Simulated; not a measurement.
# BaCaHfZrO6: scans of the energy surface, part 3 of 3

The task, for BaCaHfZrO6: trace the energy along mode 22 and relax along both signs of a mode and join the ends by a band.

DFT PBEsol, scalar-relativistic, plane waves, PAW.

## Step 15: Relaxing from the mode frozen in at −0.15 Å

input.yaml reads:

```yaml
crystal:
  lattice:
    - [0.0, 4.1293579506, 4.1293579506]
    - [4.1293579506, 0.0, 4.1293579506]
    - [4.1293579506, 4.1293579506, 0.0]
  atoms:
    - { symbol: Ba, position: [0.25, 0.25, 0.25] }
    - { symbol: Ca, position: [0.75, 0.75, 0.75] }
    - { symbol: Zr, position: [0.5, 0.5, 0.5] }
    - { symbol: Hf, position: [0.0, 0.0, 0.0] }
    - { symbol: O, position: [0.7546550185, 0.2239348556, 0.2746900152] }
    - { symbol: O, position: [0.2392782748, 0.7607217252, 0.740653404] }
    - { symbol: O, position: [0.7537209179, 0.7476542113, 0.2416407258] }
    - { symbol: O, position: [0.2416407258, 0.256984145, 0.7537209179] }
    - { symbol: O, position: [0.2670183056, 0.7436867573, 0.2316065652] }
    - { symbol: O, position: [0.7436867573, 0.2670183056, 0.7576883719] }
basis:
  ecutwfc: 420
kpoints:
  mp_grid: { grid: [6, 6, 6] }
hamiltonian:
  xc: pbesol
scf:
  occupations: { method: gaussian, width: 0.05 }
output:
  forces: true
  stress: true
  eigenvalues: true
relax:
  adjacent_minimum: "off"
  f_tol: 0.01
  max_steps: 60
```

On the command line:

```sh
$ dft run input.yaml --threads 2 --pin off --max-ram 5120MiB --backend cpu --events-out ev --progress --plain --runs-dir out
```

The log of the run:

```text
Warning: output.stress: scf.convergence.dr2_threshold = 1e-7 eV (the SCF's general default) is looser than the 1e-9 eV advised for a printed stress (1e-10 eV for each atom of the cell: 10). What an SCF threshold leaves in a stress goes as its square root, and in the free energy as the threshold itself, and one threshold admits the most on a small cell: of the crystals measured, under no hybrid functional and no lock of the moments, on runs that ended without the residual-converged pass, on stresses that held no estimate of that error, the worst erred by over 100 MPa in a component at 1e-7 eV an atom and by under 5 at 1e-10. Every solve of this run answers to scf.convergence.dr2_threshold, and the tensor of one is reported: a single SCF on the reported geometry and on this run's grids (its basis.xc_grid and basis.ecutrho_ratio typed), with scf.convergence.dr2_threshold at 1e-9 eV or tighter, prints it and tightens no other solve. Else set scf.convergence.dr2_threshold to 1e-9 eV or tighter. The threshold is an SCF's pass mark: one that does not reach it within its budget of iterations ends unconverged, or closes short of it on a stop that the run arms, and scf.convergence.dr2_threshold's page says what that costs each kind of run
Warning: RAYON_NUM_THREADS=2 ignored (pool sized by the plan → 2); use --threads N
Engine: dft, x86_64-unknown-linux-gnu
Pseudopotentials: kind: paw
Pseudopotential: Ba, paw, valence charge 10, recommended cutoff 420 eV (normal), Ba.paw
Pseudopotential: Ca, paw, valence charge 10, recommended cutoff 420 eV (normal), Ca.paw
Pseudopotential: Zr, paw, valence charge 12, recommended cutoff 420 eV (normal), Zr.paw
Pseudopotential: Hf, paw, valence charge 26, recommended cutoff 420 eV (normal), Hf.paw
Pseudopotential: O, paw, valence charge 6, recommended cutoff 420 eV (normal), O.paw
Functional definition: PBEsol
  exchange = pbesol_x
  correlation = pbesol_c
Crystal: 10 atoms, lattice volume = 140.824 Å³
Basis set: ecut = 420 eV, 2733 PW (Γ), exchange–correlation on 80×80×80 points (8 copies of the dense FFT grid, shifted against one another)
Bands: 57, of which v1, the nominal top of the filled ones, is band 47 counted from 1 (46 counted from 0)
Symmetry: 1 space group operations
Space group: P1 (ITA 1), of the structure as read, at distance tolerance 5.2e-5 Å
k-points: 112 of 216 (time reversal used)
Non-local potential: Ba, projectors of the file, l = 0: 3, l = 1: 2, l = 2: 2, l = 3: 2
Non-local potential: Ca, projectors of the file, l = 0: 3, l = 1: 2, l = 2: 2
Non-local potential: Zr, projectors of the file, l = 0: 3, l = 1: 2, l = 2: 2, l = 3: 2
Non-local potential: Hf, projectors of the file, l = 0: 3, l = 1: 2, l = 2: 2, l = 3: 3
Non-local potential: O, projectors of the file, l = 0: 2, l = 1: 2, l = 2: 1
PAW form: soft (Blöchl's): semilocal exchange-correlation on the pseudo side does not see the compensation charge
PAW frozen core: Ba, regenerated for the run's functional, and the local potential with it (the file was generated under x = pbe(κ = 0.804, μ = 0.2195149727645171), c = pbe(β = 0.06672455060314922))
PAW frozen core: Ca, regenerated for the run's functional, and the local potential with it (the file was generated under x = pbe(κ = 0.804, μ = 0.2195149727645171), c = pbe(β = 0.06672455060314922))
PAW frozen core: Zr, regenerated for the run's functional, and the local potential with it (the file was generated under x = pbe(κ = 0.804, μ = 0.2195149727645171), c = pbe(β = 0.06672455060314922))
PAW frozen core: Hf, regenerated for the run's functional, and the local potential with it (the file was generated under x = pbe(κ = 0.804, μ = 0.2195149727645171), c = pbe(β = 0.06672455060314922))
PAW frozen core: O, regenerated for the run's functional, and the local potential with it (the file was generated under x = pbe(κ = 0.804, μ = 0.2195149727645171), c = pbe(β = 0.06672455060314922))
PAW one-centre angular grid: Ba, 194 points (default); XC on 64 Gauss nodes
PAW one-centre angular grid: Ca, 110 points (default); XC on 64 Gauss nodes
PAW one-centre angular grid: Zr, 590 points (default); XC on 64 Gauss nodes
PAW one-centre angular grid: Hf, 590 points (default); XC on 64 Gauss nodes
PAW one-centre angular grid: O, 110 points (default); XC on 64 Gauss nodes
Initial density: superposition of atomic densities (neutral atoms: chi_scale 0, normalization atom), corrected by the library's trained network
Initial wavefunctions: pseudopotential atomic-orbital guess
Functional: x = pbesol(κ = 0.804, μ = 0.12345679012345678), c = pbesol(β = 0.046)
SCF iter   1: F=—  HF=-30765.892220 eV  |F-HF|=—  |Δ(HF+E_count)|=         —  Δρ=1.64e-2  dr2=3.28e-1  ethr=1.77e-3  ⟨swp⟩=10.3  Hψ=30461  notcnv=0  defer=12
preconditioner: auto → Resta (q_TF=auto, 2.551 Å⁻¹)  ε∞=4.3  [insulator: Δε(μ)=3.202 eV  Ē_g=16.255 eV  σ=0.050 eV  W_gap=1.00  n_scr=50 (ndim 8)  ℏωp=29.4 eV  f_vac=0.008  D(μ)=0.00/eV (n_scr^D=0)  ε∞_Penn≈4.3]
SCF iter   2: F=—  HF=-30765.810865 eV  |F-HF|=—  |Δ(HF+E_count)|=   8.14e-2  Δρ=3.89e-3  dr2=1.20e-2  ethr=3.49e-4  ⟨swp⟩=2.3  Hψ=12129  notcnv=0  defer=168
SCF iter   3: F=—  HF=-30765.808187 eV  |F-HF|=—  |Δ(HF+E_count)|=   2.68e-3  Δρ=1.23e-3  dr2=1.61e-3  ethr=1.27e-5  ⟨swp⟩=2.0  Hψ=12094  notcnv=0  defer=168
SCF iter   4: F=—  HF=-30765.808231 eV  |F-HF|=—  |Δ(HF+E_count)|=   4.44e-5  Δρ=4.13e-4  dr2=1.64e-4  ethr=1.71e-6  ⟨swp⟩=2.0  Hψ=10990  notcnv=0  defer=168
SCF iter   5: F=—  HF=-30765.808165 eV  |F-HF|=—  |Δ(HF+E_count)|=   6.69e-5  Δρ=1.34e-4  dr2=1.53e-5  ethr=1.74e-7  ⟨swp⟩=2.1  Hψ=10689  notcnv=0  defer=168
SCF iter   6: F=-30765.808172 eV  HF=-30765.808171 eV  |F-HF|=8.02e-7  |Δ(HF+E_count)|=   6.57e-6  Δρ=3.55e-5  dr2=1.58e-6  ethr=2.66e-9  ⟨swp⟩=11.5  Hψ=32085  notcnv=0
SCF 1 converged in 6 iterations: F = -30765.808172 eV  dr2 = 1.58e-6
relax step   1: F+E_penalty+E_count = -30765.80817194 eV  Δ(F+E_penalty+E_count) = +0.000e0 eV  max|allowed force component| = 2.379e-1 eV/Å  Δτ_max = 0.0000 Å  (6 SCF iters, dr2 threshold 2.50e-6 eV, accepted)
Initial density: handed on by an earlier stage of this run
Initial wavefunctions: those handed on with the density
iter 1 solved again at ethr=2.01e-5 eV; its pass at ethr=3.10e-3 eV (dr2=1.89e-2 eV) is discarded
SCF iter   1: F=—  HF=-30765.891134 eV  |F-HF|=—  |Δ(HF+E_count)|=         —  Δρ=5.74e-3  dr2=1.91e-2  ethr=2.01e-5  ⟨swp⟩=1.9  Hψ=20583  notcnv=0  defer=184
preconditioner: auto → Resta (q_TF=auto, 2.551 Å⁻¹)  ε∞=4.2  [insulator: Δε(μ)=3.522 eV  Ē_g=16.315 eV  σ=0.050 eV  W_gap=1.00  n_scr=50 (ndim 8)  ℏωp=29.4 eV  f_vac=0.005  D(μ)=0.00/eV (n_scr^D=0)  ε∞_Penn≈4.2]
SCF iter   2: F=—  HF=-30765.890455 eV  |F-HF|=—  |Δ(HF+E_count)|=   6.79e-4  Δρ=3.07e-3  dr2=6.30e-3  ethr=2.01e-5  ⟨swp⟩=1.0  Hψ=6200  notcnv=0  defer=184
SCF iter   3: F=—  HF=-30765.890863 eV  |F-HF|=—  |Δ(HF+E_count)|=   4.08e-4  Δρ=7.89e-4  dr2=7.56e-4  ethr=6.71e-6  ⟨swp⟩=2.1  Hψ=9262  notcnv=0  defer=184
SCF iter   4: F=—  HF=-30765.890759 eV  |F-HF|=—  |Δ(HF+E_count)|=   1.04e-4  Δρ=2.55e-4  dr2=8.21e-5  ethr=8.05e-7  ⟨swp⟩=2.0  Hψ=10085  notcnv=0  defer=184
SCF iter   5: F=—  HF=-30765.890761 eV  |F-HF|=—  |Δ(HF+E_count)|=   1.80e-6  Δρ=7.03e-5  dr2=5.99e-6  ethr=8.74e-8  ⟨swp⟩=2.0  Hψ=9943  notcnv=0  defer=184
SCF iter   6: F=-30765.890761 eV  HF=-30765.890762 eV  |F-HF|=9.62e-7  |Δ(HF+E_count)|=   1.02e-6  Δρ=3.56e-5  dr2=1.45e-6  ethr=3.76e-9  ⟨swp⟩=12.6  Hψ=28484  notcnv=0
SCF 2 converged in 6 iterations: F = -30765.890761 eV  dr2 = 1.45e-6
relax step   2: F+E_penalty+E_count = -30765.89076063 eV  Δ(F+E_penalty+E_count) = -8.259e-2 eV  max|allowed force component| = 3.149e-1 eV/Å  Δτ_max = 0.0830 Å  (6 SCF iters, dr2 threshold 3.54e-6 eV, accepted)
SCF iter   1: F=—  HF=-30766.191463 eV  |F-HF|=—  |Δ(HF+E_count)|=         —  Δρ=1.52e-2  dr2=1.74e-1  ethr=1.45e-3  ⟨swp⟩=5.9  Hψ=19132  notcnv=0  defer=100
preconditioner: auto → Resta (q_TF=auto, 2.551 Å⁻¹)  ε∞=4.2  [insulator: Δε(μ)=3.754 eV  Ē_g=16.366 eV  σ=0.050 eV  W_gap=1.00  n_scr=50 (ndim 8)  ℏωp=29.4 eV  f_vac=0.005  D(μ)=0.00/eV (n_scr^D=0)  ε∞_Penn≈4.2]
SCF iter   2: F=—  HF=-30766.171520 eV  |F-HF|=—  |Δ(HF+E_count)|=   1.99e-2  Δρ=7.75e-3  dr2=5.50e-2  ethr=1.85e-4  ⟨swp⟩=2.1  Hψ=8469  notcnv=0  defer=303
SCF iter   3: F=—  HF=-30766.170509 eV  |F-HF|=—  |Δ(HF+E_count)|=   1.01e-3  Δρ=3.69e-3  dr2=1.56e-2  ethr=5.85e-5  ⟨swp⟩=2.0  Hψ=10606  notcnv=0  defer=303
SCF iter   4: F=—  HF=-30766.167476 eV  |F-HF|=—  |Δ(HF+E_count)|=   3.03e-3  Δρ=6.94e-4  dr2=6.54e-4  ethr=1.66e-5  ⟨swp⟩=2.0  Hψ=10263  notcnv=0  defer=303
SCF iter   5: F=—  HF=-30766.167555 eV  |F-HF|=—  |Δ(HF+E_count)|=   7.97e-5  Δρ=3.02e-4  dr2=1.12e-4  ethr=6.96e-7  ⟨swp⟩=2.0  Hψ=10316  notcnv=0  defer=303
SCF iter   6: F=—  HF=-30766.167543 eV  |F-HF|=—  |Δ(HF+E_count)|=   1.26e-5  Δρ=1.06e-4  dr2=1.21e-5  ethr=1.19e-7  ⟨swp⟩=2.0  Hψ=11345  notcnv=0  defer=303
SCF iter   7: F=-30766.167546 eV  HF=-30766.167546 eV  |F-HF|=4.49e-7  |Δ(HF+E_count)|=   2.81e-6  Δρ=2.75e-5  dr2=1.06e-6  ethr=6.59e-9  ⟨swp⟩=11.9  Hψ=29301  notcnv=0
SCF 3 converged in 7 iterations: F = -30766.167546 eV  dr2 = 1.06e-6
relax step   3: F+E_penalty+E_count = -30766.16754598 eV  Δ(F+E_penalty+E_count) = -2.768e-1 eV  max|allowed force component| = 2.666e-1 eV/Å  Δτ_max = 0.2000 Å  (7 SCF iters, dr2 threshold 6.20e-6 eV, accepted)
SCF iter   1: F=—  HF=-30766.325119 eV  |F-HF|=—  |Δ(HF+E_count)|=         —  Δρ=1.57e-2  dr2=2.62e-1  ethr=1.88e-3  ⟨swp⟩=5.8  Hψ=19663  notcnv=0  defer=188
preconditioner: auto → Resta (q_TF=auto, 2.551 Å⁻¹)  ε∞=4.2  [insulator: Δε(μ)=3.914 eV  Ē_g=16.457 eV  σ=0.050 eV  W_gap=1.00  n_scr=50 (ndim 8)  ℏωp=29.4 eV  f_vac=0.009  D(μ)=0.00/eV (n_scr^D=0)  ε∞_Penn≈4.2]
SCF iter   2: F=—  HF=-30766.275042 eV  |F-HF|=—  |Δ(HF+E_count)|=   5.01e-2  Δρ=7.75e-3  dr2=7.45e-2  ethr=2.78e-4  ⟨swp⟩=2.6  Hψ=9521  notcnv=0  defer=405
SCF iter   3: F=—  HF=-30766.264821 eV  |F-HF|=—  |Δ(HF+E_count)|=   1.02e-2  Δρ=4.46e-3  dr2=2.44e-2  ethr=7.92e-5  ⟨swp⟩=2.2  Hψ=10862  notcnv=0  defer=405
SCF iter   4: F=—  HF=-30766.259984 eV  |F-HF|=—  |Δ(HF+E_count)|=   4.84e-3  Δρ=8.32e-4  dr2=9.39e-4  ethr=2.60e-5  ⟨swp⟩=2.0  Hψ=10522  notcnv=0  defer=405
SCF iter   5: F=—  HF=-30766.260022 eV  |F-HF|=—  |Δ(HF+E_count)|=   3.84e-5  Δρ=3.50e-4  dr2=1.52e-4  ethr=9.99e-7  ⟨swp⟩=2.0  Hψ=10020  notcnv=0  defer=405
SCF iter   6: F=—  HF=-30766.260013 eV  |F-HF|=—  |Δ(HF+E_count)|=   8.97e-6  Δρ=1.29e-4  dr2=1.88e-5  ethr=5.42e-8  ⟨swp⟩=11.3  Hψ=33966  notcnv=0
Step cancelled. What follows is not a result of the run: it is the report of the last solve that finished, which converged after 7 SCF iterations.
Free energy (F): -30766.167546 eV
Harris-Foulkes:  -30766.167546 eV  (|F-HF|=4.49e-7)
Internal energy: -30766.167546 eV  (E = F + TS)
E sigma→0 (E₀):  -30766.167546 eV
Fermi energy:    11.669991 eV
--- Per-component energies (eV) ---
  E_band       = -307.600985
  E_kinetic    = 2252.655911
  E_local      = -10576.528314  (includes V_loc(G=0)·N_el)
  E_nonlocal   = -748.123990
  E_hartree    = 4534.388474
  E_xc         = -1202.693631
  E_vxc        = -1329.339720  (∫ρ·V_xc dr)
  E_paw        = -16596.814935  (= ΣΔE_a)
  E_vpaw       = 1024.963523  (= ΣTr[D̂ρ^β])
  E_aug_tail   = 0.014673  (compensation charges beyond the density's cutoff)
  E_ewald      = -8430.964500
  E_core_change = 1.898767  (= ΣΔE_core)
  E_smearing   = -0.000000  (= −TS)
  E_closure    = 0.000000  (closes the sum)
  Σ components = -30766.167546   (vs F -30766.167546, Δ=0.00e0)
--- Forces (eV/Å), atoms counted from 1 ---
  atom   1  Ba    -0.00795612     0.04543048     0.00031816
  atom   2  Ca     0.00093322     0.15025769    -0.02347558
  atom   3  Zr     0.05839132     0.08782340    -0.02401218
  atom   4  Hf    -0.04417054     0.08738521    -0.02405291
  atom   5  O     -0.02336225     0.26660613    -0.23572626
  atom   6  O      0.02399889    -0.23233244     0.01800782
  atom   7  O     -0.17310983    -0.09693798     0.03934286
  atom   8  O      0.16878638    -0.09641044     0.02099670
  atom   9  O     -0.23362206    -0.12840396     0.11458155
  atom  10  O      0.23016495    -0.08299204     0.11394922
  max |Σ_I F_I| component: 4.26e-4 eV/Å
--- Band table (eV; the first three rows and the last of 112) ---
  k-point 0: bands = ["-49.8598", "-36.9895", "-29.1770", "-18.7620", "-18.7387", "-18.7334", "-15.3526", "-15.3116", "-15.3030", "-14.8390", "-10.2769", "-10.2733", "-10.2409", "-6.6592", "-6.1850", "-6.1283", "-5.3312", "-5.3119", "-5.3005", "-0.4144", "-0.3987", "-0.3313", "0.2972", "0.3033", "0.3059", "0.3078", "0.3272", "0.3278", "0.3343", "5.9101", "6.1757", "6.2029", "6.7322", "6.7444", "6.7642", "8.2152", "8.2505", "8.3419", "8.7948", "8.9555", "8.9656", "9.3812", "9.5160", "9.5311", "9.7021", "9.7667", "9.7709", "13.5311", "13.5578", "13.5697", "14.5748", "14.7492", "15.3438", "15.5664", "15.6031", "15.6275", "16.6867"]
  k-point 1: bands = ["-49.8598", "-36.9895", "-29.1770", "-18.7618", "-18.7386", "-18.7335", "-15.3583", "-15.3170", "-15.3046", "-14.8270", "-10.2797", "-10.2746", "-10.2417", "-6.5940", "-6.1334", "-6.0753", "-5.4382", "-5.3758", "-5.3660", "-0.3768", "-0.3431", "-0.2313", "0.2979", "0.3032", "0.3058", "0.3084", "0.3262", "0.3283", "0.3331", "6.0633", "6.3056", "6.3393", "6.6975", "6.7983", "6.8480", "7.9182", "8.1425", "8.2537", "8.5186", "8.6371", "9.0068", "9.1715", "9.3820", "9.4394", "9.5696", "9.6739", "9.6990", "13.7331", "13.8096", "13.8760", "14.8484", "15.0656", "15.5395", "15.6132", "15.7537", "15.7932", "16.7141"]
  k-point 2: bands = ["-49.8598", "-36.9895", "-29.1770", "-18.7615", "-18.7385", "-18.7338", "-15.3708", "-15.3255", "-15.3073", "-14.8049", "-10.2864", "-10.2764", "-10.2429", "-6.4057", "-5.9907", "-5.9373", "-5.7164", "-5.5424", "-5.5191", "-0.3096", "-0.2649", "0.0110", "0.2993", "0.3032", "0.3055", "0.3089", "0.3250", "0.3286", "0.3433", "6.3297", "6.6189", "6.6919", "6.8753", "6.9866", "7.0757", "7.2663", "7.8064", "7.9292", "8.0075", "8.1339", "8.5358", "9.0707", "9.1414", "9.2045", "9.4138", "9.5080", "9.5571", "14.2781", "14.4021", "14.4852", "15.2832", "15.5312", "15.7063", "15.7738", "15.9858", "16.1833", "16.6952"]
  k-point 111: bands = ["-49.8598", "-36.9895", "-29.1770", "-18.7622", "-18.7383", "-18.7334", "-15.3693", "-15.3352", "-15.3101", "-14.7945", "-10.2888", "-10.2765", "-10.2444", "-6.1872", "-5.9655", "-5.8402", "-5.7962", "-5.7104", "-5.6743", "-0.2841", "-0.2157", "0.0967", "0.2997", "0.3049", "0.3060", "0.3081", "0.3250", "0.3305", "0.3581", "6.5716", "6.7884", "6.8769", "7.0484", "7.1773", "7.2379", "7.4198", "7.4716", "7.5690", "7.7459", "7.9193", "8.0149", "8.9272", "9.0308", "9.2176", "9.2831", "9.3777", "9.3960", "14.7809", "14.8491", "15.0454", "15.2315", "15.3162", "15.5680", "15.9167", "16.2341", "16.4058", "16.6717"]
End of that report.
Error: SIGTERM received: cancelled by the caller after 6 completed SCF iterations
```

It took 2.3 min on 2 threads of Intel Xeon Platinum 8488C (Sapphire Rapids), shared host.

Time ran out before the run ended; nothing from it is used below.

## Step 16: Results

This closing draws on all 3 parts.

| quantity | value |
| --- | --- |
| harmonic wavenumber of the mode (frozen normal mode) | 361 cm⁻¹ |
| the same from the force at an amplitude of 0.075 Å (frozen normal mode) | 361 cm⁻¹ |
| step 5, run with an altered structure (against step 4) | converged, 14 SCF cycles; not a sound result |
| step 8, run with xc revpbe, chi_scale 0.0 (against step 7) | converged; the pressure goes from -0.2 to 7.8 GPa; the gap on the mesh goes from 3.23 to 3.36 eV |
| step 11, run with ecutwfc 22.0 Ry, occupations.method tetrahedron_uncorrected, width left out (against step 10) | +300.5 meV/atom; the largest force goes from 0.58 to 0.54 eV/Å |

In words: Frozen normal mode: the force at the smallest amplitude gives 361 cm⁻¹ against 361 cm⁻¹ from the phonon run, so the curve is close to a parabola there. No sampled point lies below the undisturbed cell. The gap on the mesh stays between 3.10 and 3.41 eV. Switching between distorted minima: this part did not finish, so it gives no result. These runs have no spin-orbit coupling; with Hf it would split and shift bands.
